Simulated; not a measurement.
Set up this calculation, as the native input.

| Item | Value |
| --- | --- |
| Task | single point |
| Functional | PBEsol |
| Potentials or basis | built-in PAW |
| Cutoff | 420 eV (not typed: the program's choice for these potentials) |
| k mesh | 5 × 5 × 5 |
| Occupations | fermi-dirac, width 0.05 eV |
| Spin | collinear spin, ferromagnetic start |
| Starting moments | [4.0, 4.0, 4.0, 4.0, 0.0, 0.0, 0.0, 0.0] μB |
| Fixed moment | 16 μB |

CoSi:

```
Co Si
1.0
     4.43800    0.00000    0.00000
     0.00000    4.43800    0.00000
     0.00000    0.00000    4.43800
Co Si
4 4
Direct
  0.86000 0.64000 0.36000
  0.64000 0.36000 0.86000
  0.36000 0.86000 0.64000
  0.14000 0.14000 0.14000
  0.15700 0.34300 0.65700
  0.34300 0.65700 0.15700
  0.65700 0.15700 0.34300
  0.84300 0.84300 0.84300
```

These files were run (other wordings do the same):

input.yaml

```yaml
crystal:
  lattice:
    - [4.438, 0.0, 0.0]
    - [0.0, 4.438, 0.0]
    - [0.0, 0.0, 4.438]
  atoms:
    - { symbol: Co, position: [0.86, 0.64, 0.36], spin: 4.0 }
    - { symbol: Co, position: [0.64, 0.36, 0.86], spin: 4.0 }
    - { symbol: Co, position: [0.36, 0.86, 0.64], spin: 4.0 }
    - { symbol: Co, position: [0.14, 0.14, 0.14], spin: 4.0 }
    - { symbol: Si, position: [0.157, 0.343, 0.657] }
    - { symbol: Si, position: [0.343, 0.657, 0.157] }
    - { symbol: Si, position: [0.657, 0.157, 0.343] }
    - { symbol: Si, position: [0.843, 0.843, 0.843] }
hamiltonian:
  xc: pbesol
  pseudopotentials: { kind: paw }
magnetization:
  spin_polarized: true
  initial_magnetization: 16.0
  spin_locking: { lock_magnetization: hard }
kpoints:
  mp_grid: { grid: [5, 5, 5] }
scf:
  occupations: { method: fermi_dirac, width: 0.05 }
  lower_state_search: "off"
output:
  forces: true
  stress: true
  eigenvalues: true
```

Potentials or basis: built-in PAW.

Command:

```console
$ dft run input.yaml --threads 4 --pin off --max-ram 11264MiB --backend cpu --events-out ev --progress --plain --runs-dir out
```

It gave:

The pressure is 61.1 GPa and the largest force is 1.114 eV/Å. The net moment is 16.00 μB per cell. The absolute moment is 16.00 μB per cell and the site moments are Co +2.72; Si +0.50 μB.

Caveat: the pressure on the cell as given is tens of GPa; the total moment is fixed, so each spin has its own Fermi level; the PAW data sets come from PBE, with cores solved anew for the run's functional, which leaves a small shift of forces and pressure; forces of over 1 eV/Å show positions far from the minimum, so gaps and moduli don't describe the material at rest; the thresholds are loose for stress.

It took 3.3 s on 4 threads of Arm Neoverse V2, with other jobs on the host, peak memory 0.42 GiB.
